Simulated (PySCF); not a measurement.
# CaC (triplet): spin, charge, geometry and surroundings, part 2 of 2

PySCF 2.14.0; each run moves one setting of the base script, with the edits that it forces. The steps go on from the part before.

**6. Quintet**

Variant 4 changes spin (2S): 2 → 4.

input.py reads:

```python
from pyscf import gto, dft
from pyscf.geomopt.geometric_solver import optimize

mol = gto.M(
    atom='Ca 0 0 0; C 0 0 2.07',
    basis='crenbl',
    ecp={'Ca': 'crenbl', 'C': 'crenbl'},
    charge=0,
    spin=4,
    symmetry=True,
    verbose=4,
)
mf = dft.ROKS(mol, xc='m062x')
mf.kernel()
g = mf.nuc_grad_method()
g.grid_response = True
mol_eq = optimize(g.as_scanner(), maxsteps=30)
print('optimised geometry (angstrom)')
print(mol_eq.tostring('raw'))
print('orbital energies (hartree):', mf.mo_energy[..., max(0, mol.nelec[1]-3):mol.nelec[0]+3].round(4))
```

Run with:

```console
$ python input.py
```

Standard output:

```text
[lines on the frontier levels of each cycle are left out]
PySCF version 2.14.0

[INPUT] verbose = 4
[INPUT] num. atoms = 2
[INPUT] num. electrons = 14
[INPUT] charge = 0
[INPUT] spin (= nelec alpha-beta = 2S) = 4
[INPUT] symmetry True subgroup None
[INPUT] Mole.unit = angstrom
[INPUT] Symbol           X                Y                Z      unit          X                Y                Z       unit  Magmom
[INPUT]  1 Ca     0.000000000000   0.000000000000   0.000000000000 AA    0.000000000000   0.000000000000   0.000000000000 Bohr   0.0
[INPUT]  2 C      0.000000000000   0.000000000000   2.070000000000 AA    0.000000000000   0.000000000000   3.911733077850 Bohr   0.0

nuclear repulsion = 10.2256465878261
point group symmetry = Coov
symmetry origin: [0.         0.         0.90270763]
symmetry axis x: [1. 0. 0.]
symmetry axis y: [0. 1. 0.]
symmetry axis z: [0. 0. 1.]
num. orbitals of irrep A1 = 17
num. orbitals of irrep E1x = 8
num. orbitals of irrep E1y = 8
number of shells = 17
number of NR pGTOs = 33
number of NR cGTOs = 33
basis = crenbl
ecp = {'Ca': 'crenbl', 'C': 'crenbl'}

******** <class 'pyscf.dft.rks_symm.SymAdaptedROKS'> ********
method = SymAdaptedROKS
initial guess = minao
damping factor = 0
level_shift factor = 0
DIIS = <class 'pyscf.scf.diis.CDIIS'>
diis_start_cycle = 1
diis_space = 8
diis_damp = 0
SCF conv_tol = 1e-09
SCF conv_tol_grad = None
SCF max_cycles = 50
direct_scf = True
direct_scf_tol = 1e-13
num. doubly occ = 5  num. singly occ = 4
XC library pyscf.dft.libxc version 7.0.0
    S. Lehtola, C. Steigemann, M. J.T. Oliveira, and M. A.L. Marques.,  SoftwareX 7, 1–5 (2018)
XC functionals = m062x
    Y. Zhao and D. G. Truhlar.,  Theor. Chem. Acc. 120, 215 (2008)
    Y. Zhao and D. G. Truhlar.,  Theor. Chem. Acc. 120, 215 (2008)
radial grids:
    Treutler-Ahlrichs [JCP 102, 346 (1995); DOI:10.1063/1.469408] (M4) radial grids

becke partition: Becke, JCP 88, 2547 (1988); DOI:10.1063/1.454033
pruning grids: <function nwchem_prune>
grids dens level: 3
symmetrized grids: True
atomic radii adjust function: <function treutler_atomic_radii_adjust>
small_rho_cutoff = 0
Freeze 0 electrons in irreps []
    14 free electrons in irreps A1 E1x E1y
Set gradient conv threshold to 3.16228e-05
tot grids = 34544
init E= -14.329436545747
cycle= 1 E= -41.9428846620543  delta_E= -27.6  |g|= 0.408  |ddm|= 2.27
cycle= 2 E= -41.9535765780071  delta_E= -0.0107  |g|= 0.0757  |ddm|= 1.18
cycle= 3 E= -41.9556203420926  delta_E= -0.00204  |g|= 0.0601  |ddm|= 0.366
cycle= 4 E= -41.9577187726339  delta_E= -0.0021  |g|= 0.00391  |ddm|= 0.121
cycle= 5 E= -41.9577285073653  delta_E= -9.73e-06  |g|= 0.0022  |ddm|= 0.0445
cycle= 6 E= -41.9577350223792  delta_E= -6.52e-06  |g|= 0.000693  |ddm|= 0.0232
cycle= 7 E= -41.9577359782593  delta_E= -9.56e-07  |g|= 0.000298  |ddm|= 0.00592
cycle= 8 E= -41.9577362788834  delta_E= -3.01e-07  |g|= 0.000188  |ddm|= 0.00171
cycle= 9 E= -41.9577364784552  delta_E= -2e-07  |g|= 9.51e-05  |ddm|= 0.00165
cycle= 10 E= -41.9577365385688  delta_E= -6.01e-08  |g|= 9.73e-06  |ddm|= 0.00148
cycle= 11 E= -41.9577365388546  delta_E= -2.86e-10  |g|= 1.87e-06  |ddm|= 0.000101
Extra cycle  E= -41.9577365388565  delta_E= -1.85e-12  |g|= 6.57e-07  |ddm|= 1.75e-05
converged SCF energy = -41.9577365388565
Create scanner for <class 'pyscf.grad.roks.Gradients'>
Create scanner for <class 'pyscf.dft.rks_symm.SymAdaptedROKS'>
input.py

Current date and time:

#|     Arguments passed to driver run_optimizer():      |#
logIni                    <dir>
maxiter                   30
----------------------------------------------------------
Custom engine selected.
Bonds will be generated from interatomic distances less than 1.20 times sum of covalent radii
6 internal coordinates being used (instead of 6 Cartesians)
Internal coordinate system (atoms numbered from 1):
Distance 1-2
Translation-X 1-2
Translation-Y 1-2
Translation-Z 1-2
Rotation-A 1-2
Rotation-B 1-2
Rotation-C 1-2
> ===== Optimization Info: ====
> Job type: Energy minimization
> Maximum number of optimization cycles: 30
> Initial / maximum trust radius (Angstrom): 0.100 / 0.300
> Convergence Criteria:
> Will converge when all 5 criteria are reached:
>  |Delta-E| < 1.00e-06
>  RMS-Grad  < 3.00e-04
>  Max-Grad  < 4.50e-04
>  RMS-Disp  < 1.20e-03
>  Max-Disp  < 1.80e-03
> === End Optimization Info ===

Geometry optimization cycle 1
Cartesian coordinates (Angstrom)
 Atom        New coordinates             dX        dY        dZ
  Ca   0.000000   0.000000   0.000000    0.000000  0.000000  0.000000
   C   0.000000   0.000000   2.070000    0.000000  0.000000  0.000000

WARN: Mole.unit (angstrom) is changed to Bohr

New geometry
   1 Ca     0.000000000000   0.000000000000   0.000000000000 AA    0.000000000000   0.000000000000   0.000000000000 Bohr
   2 C      0.000000000000   0.000000000000   2.070000000000 AA    0.000000000000   0.000000000000   3.911733077850 Bohr

******** <class 'pyscf.scf.hf.SymAdaptedROKS_Scanner'> ********
method = SymAdaptedROKS_Scanner
initial guess = minao
damping factor = 0
level_shift factor = 0
DIIS = <class 'pyscf.scf.diis.CDIIS'>
diis_start_cycle = 1
diis_space = 8
diis_damp = 0
SCF conv_tol = 1e-09
SCF conv_tol_grad = None
SCF max_cycles = 50
direct_scf = True
direct_scf_tol = 1e-13
num. doubly occ = 5  num. singly occ = 4
XC library pyscf.dft.libxc version 7.0.0
    S. Lehtola, C. Steigemann, M. J.T. Oliveira, and M. A.L. Marques.,  SoftwareX 7, 1–5 (2018)
XC functionals = m062x
    Y. Zhao and D. G. Truhlar.,  Theor. Chem. Acc. 120, 215 (2008)
    Y. Zhao and D. G. Truhlar.,  Theor. Chem. Acc. 120, 215 (2008)
radial grids:
    Treutler-Ahlrichs [JCP 102, 346 (1995); DOI:10.1063/1.469408] (M4) radial grids

becke partition: Becke, JCP 88, 2547 (1988); DOI:10.1063/1.454033
pruning grids: <function nwchem_prune>
grids dens level: 3
symmetrized grids: True
atomic radii adjust function: <function treutler_atomic_radii_adjust>
small_rho_cutoff = 0
Freeze 0 electrons in irreps []
    14 free electrons in irreps A1 E1x E1y
Set gradient conv threshold to 3.16228e-05
tot grids = 34544
init E= -41.9577365388565
cycle= 1 E= -41.957736538857  delta_E= -4.83e-13  |g|= 4.7e-07  |ddm|= 9.26e-06
Extra cycle  E= -41.9577365388571  delta_E= -1.71e-13  |g|= 2.68e-07  |ddm|= 5.68e-06
converged SCF energy = -41.9577365388571

******** <class 'pyscf.grad.rhf.Gradients_Scanner'> for <class 'pyscf.scf.hf.SymAdaptedROKS_Scanner'> ********
unit = Eh/Bohr
grid_response = True
--------------- SymAdaptedROKS_Scanner gradients ---------------
         x                y                z
0 Ca     0.0000000000     0.0000000000     0.1054367807
1 C     0.0000000000     0.0000000000    -0.1054367807
----------------------------------------------
[... 190 lines left out ...]
cycle= 6 E= -41.9859082907912  delta_E= -1.11e-07  |g|= 0.000134  |ddm|= 0.00294
cycle= 7 E= -41.9859083753439  delta_E= -8.46e-08  |g|= 6.56e-05  |ddm|= 0.00118
cycle= 8 E= -41.9859084175633  delta_E= -4.22e-08  |g|= 1.75e-05  |ddm|= 0.00104
cycle= 9 E= -41.9859084195501  delta_E= -1.99e-09  |g|= 5.41e-06  |ddm|= 0.000306
cycle= 10 E= -41.9859084196708  delta_E= -1.21e-10  |g|= 1.14e-06  |ddm|= 8.43e-05
Extra cycle  E= -41.9859084196729  delta_E= -2.05e-12  |g|= 6.97e-07  |ddm|= 1.58e-05
converged SCF energy = -41.9859084196729

******** <class 'pyscf.grad.rhf.Gradients_Scanner'> for <class 'pyscf.scf.hf.SymAdaptedROKS_Scanner'> ********
unit = Eh/Bohr
grid_response = True
--------------- SymAdaptedROKS_Scanner gradients ---------------
         x                y                z
0 Ca     0.0000000000     0.0000000000     0.0024124254
1 C     0.0000000000     0.0000000000    -0.0024124254
----------------------------------------------
cycle 4: E = -41.9859084197  dE = -0.000702804  norm(grad) = 0.00341168
Step    3 : Displace = 2.620e-02/2.620e-02 (rms/max) Trust = 2.000e-01 (+) Grad = 2.412e-03/2.412e-03 (rms/max) E (change) = -41.9859084197 (-7.028e-04) Quality = 1.187
Hessian Eigenvalues: 5.00000e-02 5.00000e-02 5.00000e-02 ... 5.00000e-02 5.00000e-02 9.64229e-02

Geometry optimization cycle 5
Cartesian coordinates (Angstrom)
 Atom        New coordinates             dX        dY        dZ
  Ca   0.000000   0.000000  -0.174051    0.000000  0.000000 -0.006620
   C   0.000000   0.000000   2.244051    0.000000  0.000000  0.006620
New geometry
   1 Ca     0.000000000000   0.000000000000  -0.174051441727 AA    0.000000000000   0.000000000000  -0.328909556450 Bohr
   2 C      0.000000000000   0.000000000000   2.244051441727 AA    0.000000000000   0.000000000000   4.240642634300 Bohr

******** <class 'pyscf.scf.hf.SymAdaptedROKS_Scanner'> ********
method = SymAdaptedROKS_Scanner
initial guess = minao
damping factor = 0
level_shift factor = 0
DIIS = <class 'pyscf.scf.diis.CDIIS'>
diis_start_cycle = 1
diis_space = 8
diis_damp = 0
SCF conv_tol = 1e-09
SCF conv_tol_grad = None
SCF max_cycles = 50
direct_scf = True
direct_scf_tol = 1e-13
num. doubly occ = 5  num. singly occ = 4
XC library pyscf.dft.libxc version 7.0.0
    S. Lehtola, C. Steigemann, M. J.T. Oliveira, and M. A.L. Marques.,  SoftwareX 7, 1–5 (2018)
XC functionals = m062x
    Y. Zhao and D. G. Truhlar.,  Theor. Chem. Acc. 120, 215 (2008)
    Y. Zhao and D. G. Truhlar.,  Theor. Chem. Acc. 120, 215 (2008)
radial grids:
    Treutler-Ahlrichs [JCP 102, 346 (1995); DOI:10.1063/1.469408] (M4) radial grids

becke partition: Becke, JCP 88, 2547 (1988); DOI:10.1063/1.454033
pruning grids: <function nwchem_prune>
grids dens level: 3
symmetrized grids: True
atomic radii adjust function: <function treutler_atomic_radii_adjust>
small_rho_cutoff = 0
Freeze 0 electrons in irreps []
    14 free electrons in irreps A1 E1x E1y
Set gradient conv threshold to 3.16228e-05
tot grids = 34544
init E= -41.9868845046456
cycle= 1 E= -41.9859373307639  delta_E= 0.000947  |g|= 0.00265  |ddm|= 0.019
cycle= 2 E= -41.9859384762245  delta_E= -1.15e-06  |g|= 0.00192  |ddm|= 0.0123
cycle= 3 E= -41.9859406308766  delta_E= -2.15e-06  |g|= 0.000426  |ddm|= 0.0061
cycle= 4 E= -41.9859407544329  delta_E= -1.24e-07  |g|= 0.000143  |ddm|= 0.00275
cycle= 5 E= -41.9859407823257  delta_E= -2.79e-08  |g|= 4.55e-05  |ddm|= 0.00159
cycle= 6 E= -41.9859407877848  delta_E= -5.46e-09  |g|= 2.96e-05  |ddm|= 0.000689
cycle= 7 E= -41.9859407917056  delta_E= -3.92e-09  |g|= 1.42e-05  |ddm|= 0.000264
cycle= 8 E= -41.9859407936336  delta_E= -1.93e-09  |g|= 4.86e-06  |ddm|= 0.000203
cycle= 9 E= -41.9859407938149  delta_E= -1.81e-10  |g|= 1.65e-06  |ddm|= 9.13e-05
Extra cycle  E= -41.9859407938199  delta_E= -5.06e-12  |g|= 1.19e-06  |ddm|= 3.41e-05
converged SCF energy = -41.9859407938199

******** <class 'pyscf.grad.rhf.Gradients_Scanner'> for <class 'pyscf.scf.hf.SymAdaptedROKS_Scanner'> ********
unit = Eh/Bohr
grid_response = True
--------------- SymAdaptedROKS_Scanner gradients ---------------
         x                y                z
0 Ca     0.0000000000     0.0000000000     0.0003236402
1 C     0.0000000000     0.0000000000    -0.0003236402
----------------------------------------------
cycle 5: E = -41.9859407938  dE = -3.23741e-05  norm(grad) = 0.000457696
Step    4 : Displace = 6.620e-03/6.620e-03 (rms/max) Trust = 2.828e-01 (+) Grad = 3.236e-04/3.236e-04 (rms/max) E (change) = -41.9859407938 (-3.237e-05) Quality = 1.073
Hessian Eigenvalues: 5.00000e-02 5.00000e-02 5.00000e-02 ... 5.00000e-02 5.00000e-02 8.34873e-02

Geometry optimization cycle 6
Cartesian coordinates (Angstrom)
 Atom        New coordinates             dX        dY        dZ
  Ca   0.000000   0.000000  -0.175077    0.000000  0.000000 -0.001026
   C   0.000000   0.000000   2.245077    0.000000  0.000000  0.001026
New geometry
   1 Ca     0.000000000000   0.000000000000  -0.175077124966 AA    0.000000000000   0.000000000000  -0.330847816862 Bohr
   2 C      0.000000000000   0.000000000000   2.245077124966 AA    0.000000000000   0.000000000000   4.242580894711 Bohr

******** <class 'pyscf.scf.hf.SymAdaptedROKS_Scanner'> ********
method = SymAdaptedROKS_Scanner
initial guess = minao
damping factor = 0
level_shift factor = 0
DIIS = <class 'pyscf.scf.diis.CDIIS'>
diis_start_cycle = 1
diis_space = 8
diis_damp = 0
SCF conv_tol = 1e-09
SCF conv_tol_grad = None
SCF max_cycles = 50
direct_scf = True
direct_scf_tol = 1e-13
num. doubly occ = 5  num. singly occ = 4
XC library pyscf.dft.libxc version 7.0.0
    S. Lehtola, C. Steigemann, M. J.T. Oliveira, and M. A.L. Marques.,  SoftwareX 7, 1–5 (2018)
XC functionals = m062x
    Y. Zhao and D. G. Truhlar.,  Theor. Chem. Acc. 120, 215 (2008)
    Y. Zhao and D. G. Truhlar.,  Theor. Chem. Acc. 120, 215 (2008)
radial grids:
    Treutler-Ahlrichs [JCP 102, 346 (1995); DOI:10.1063/1.469408] (M4) radial grids

becke partition: Becke, JCP 88, 2547 (1988); DOI:10.1063/1.454033
pruning grids: <function nwchem_prune>
grids dens level: 3
symmetrized grids: True
atomic radii adjust function: <function treutler_atomic_radii_adjust>
small_rho_cutoff = 0
Freeze 0 electrons in irreps []
    14 free electrons in irreps A1 E1x E1y
Set gradient conv threshold to 3.16228e-05
tot grids = 34544
init E= -41.9860774102139
cycle= 1 E= -41.9859412210695  delta_E= 0.000136  |g|= 0.000404  |ddm|= 0.00293
cycle= 2 E= -41.9859412473853  delta_E= -2.63e-08  |g|= 0.000291  |ddm|= 0.00189
cycle= 3 E= -41.9859412968566  delta_E= -4.95e-08  |g|= 6.64e-05  |ddm|= 0.000942
cycle= 4 E= -41.9859412998775  delta_E= -3.02e-09  |g|= 2.18e-05  |ddm|= 0.000422
cycle= 5 E= -41.9859413005282  delta_E= -6.51e-10  |g|= 7.09e-06  |ddm|= 0.000244
Extra cycle  E= -41.9859413006036  delta_E= -7.53e-11  |g|= 6.32e-06  |ddm|= 0.000148
converged SCF energy = -41.9859413006036

******** <class 'pyscf.grad.rhf.Gradients_Scanner'> for <class 'pyscf.scf.hf.SymAdaptedROKS_Scanner'> ********
unit = Eh/Bohr
grid_response = True
--------------- SymAdaptedROKS_Scanner gradients ---------------
         x                y                z
0 Ca     0.0000000000     0.0000000000     0.0000112168
1 C     0.0000000000     0.0000000000    -0.0000112168
----------------------------------------------
cycle 6: E = -41.9859413006  dE = -5.06784e-07  norm(grad) = 1.58629e-05
Step    5 : Displace = 1.026e-03/1.026e-03 (rms/max) Trust = 3.000e-01 (+) Grad = 1.122e-05/1.122e-05 (rms/max) E (change) = -41.9859413006 (-5.068e-07) Quality = 0.808
Hessian Eigenvalues: 5.00000e-02 5.00000e-02 5.00000e-02 ... 5.00000e-02 5.00000e-02 8.34873e-02
Converged! =D

    #| If this code has benefited your research, please support us by citing: |#
    #| Wang, L.-P.; Song, C.C. (2016) "Geometry optimization made simple with |#
    #| translation and rotation coordinates", J. Chem, Phys. 144, 214108.     |#
    #|                                     |#
optimised geometry (angstrom)
Ca          0.00000000        0.00000000       -0.17507712
C           0.00000000        0.00000000        2.24507712
orbital energies (hartree): [-1.2087 -1.2087 -0.5087 -0.1562 -0.0368 -0.0156 -0.0156  0.1072  0.1583
  0.4427]
```

Run time: 18 s. Hardware: 1 thread, shared host.

Result: at the starting geometry E(SCF) = -41.957737 Eh (-0.6254 eV from the base), 11 cycles, optimised bond 2.420 Å in 6 steps; the optimisation lowers the energy by 0.767 eV.

The steps of the relaxation:

| step | energy from step 1 (hartree) |
| --- | --- |
| 1 | 0.000000 |
| 2 | -0.024203 |
| 3 | -0.027469 |
| 4 | -0.028172 |
| 5 | -0.028204 |
| 6 | -0.028205 |

The bond:

| bond | before (Å) | after (Å) | change (Å) |
| --- | --- | --- | --- |
| Ca1–C2 | 2.070 | 2.420 | +0.350 |

**7. Side by side**

The summary covers parts 1 to 2.

| run | E(SCF) (hartree) | from base (eV) | cycles | SCF dipole (D) | after the SCF |
| --- | --- | --- | --- | --- | --- |
| base | -41.934753 | 0 | 10 | n/a | bond 2.597 Å, -1.092 eV |
| PCM, ε = 78.36 | -41.958754 | -0.6531 | 11 | 10.88 | n/a |
| PCM, ε = 20.5 | -41.957086 | -0.6077 | 10 | 10.49 | n/a |
| PCM, ε = 2.27 | -41.944247 | -0.2583 | 10 | 7.44 | n/a |
| quintet | -41.957737 | -0.6254 | 11 | n/a | bond 2.420 Å, -0.767 eV |

SCF columns refer to the geometry typed in the script.

Of the runs whose energies can be compared, “PCM, ε = 78.36” moves the SCF energy most (-0.653 eV). A continuum solvent with ε = 78.36 lowers the energy by 0.653 eV. A continuum solvent with ε = 20.5 lowers the energy by 0.608 eV. A continuum solvent with ε = 2.27 lowers the energy by 0.258 eV. The quintet solution found lies 0.63 eV below the base triplet at this geometry and level, so the base is not the lowest spin state.
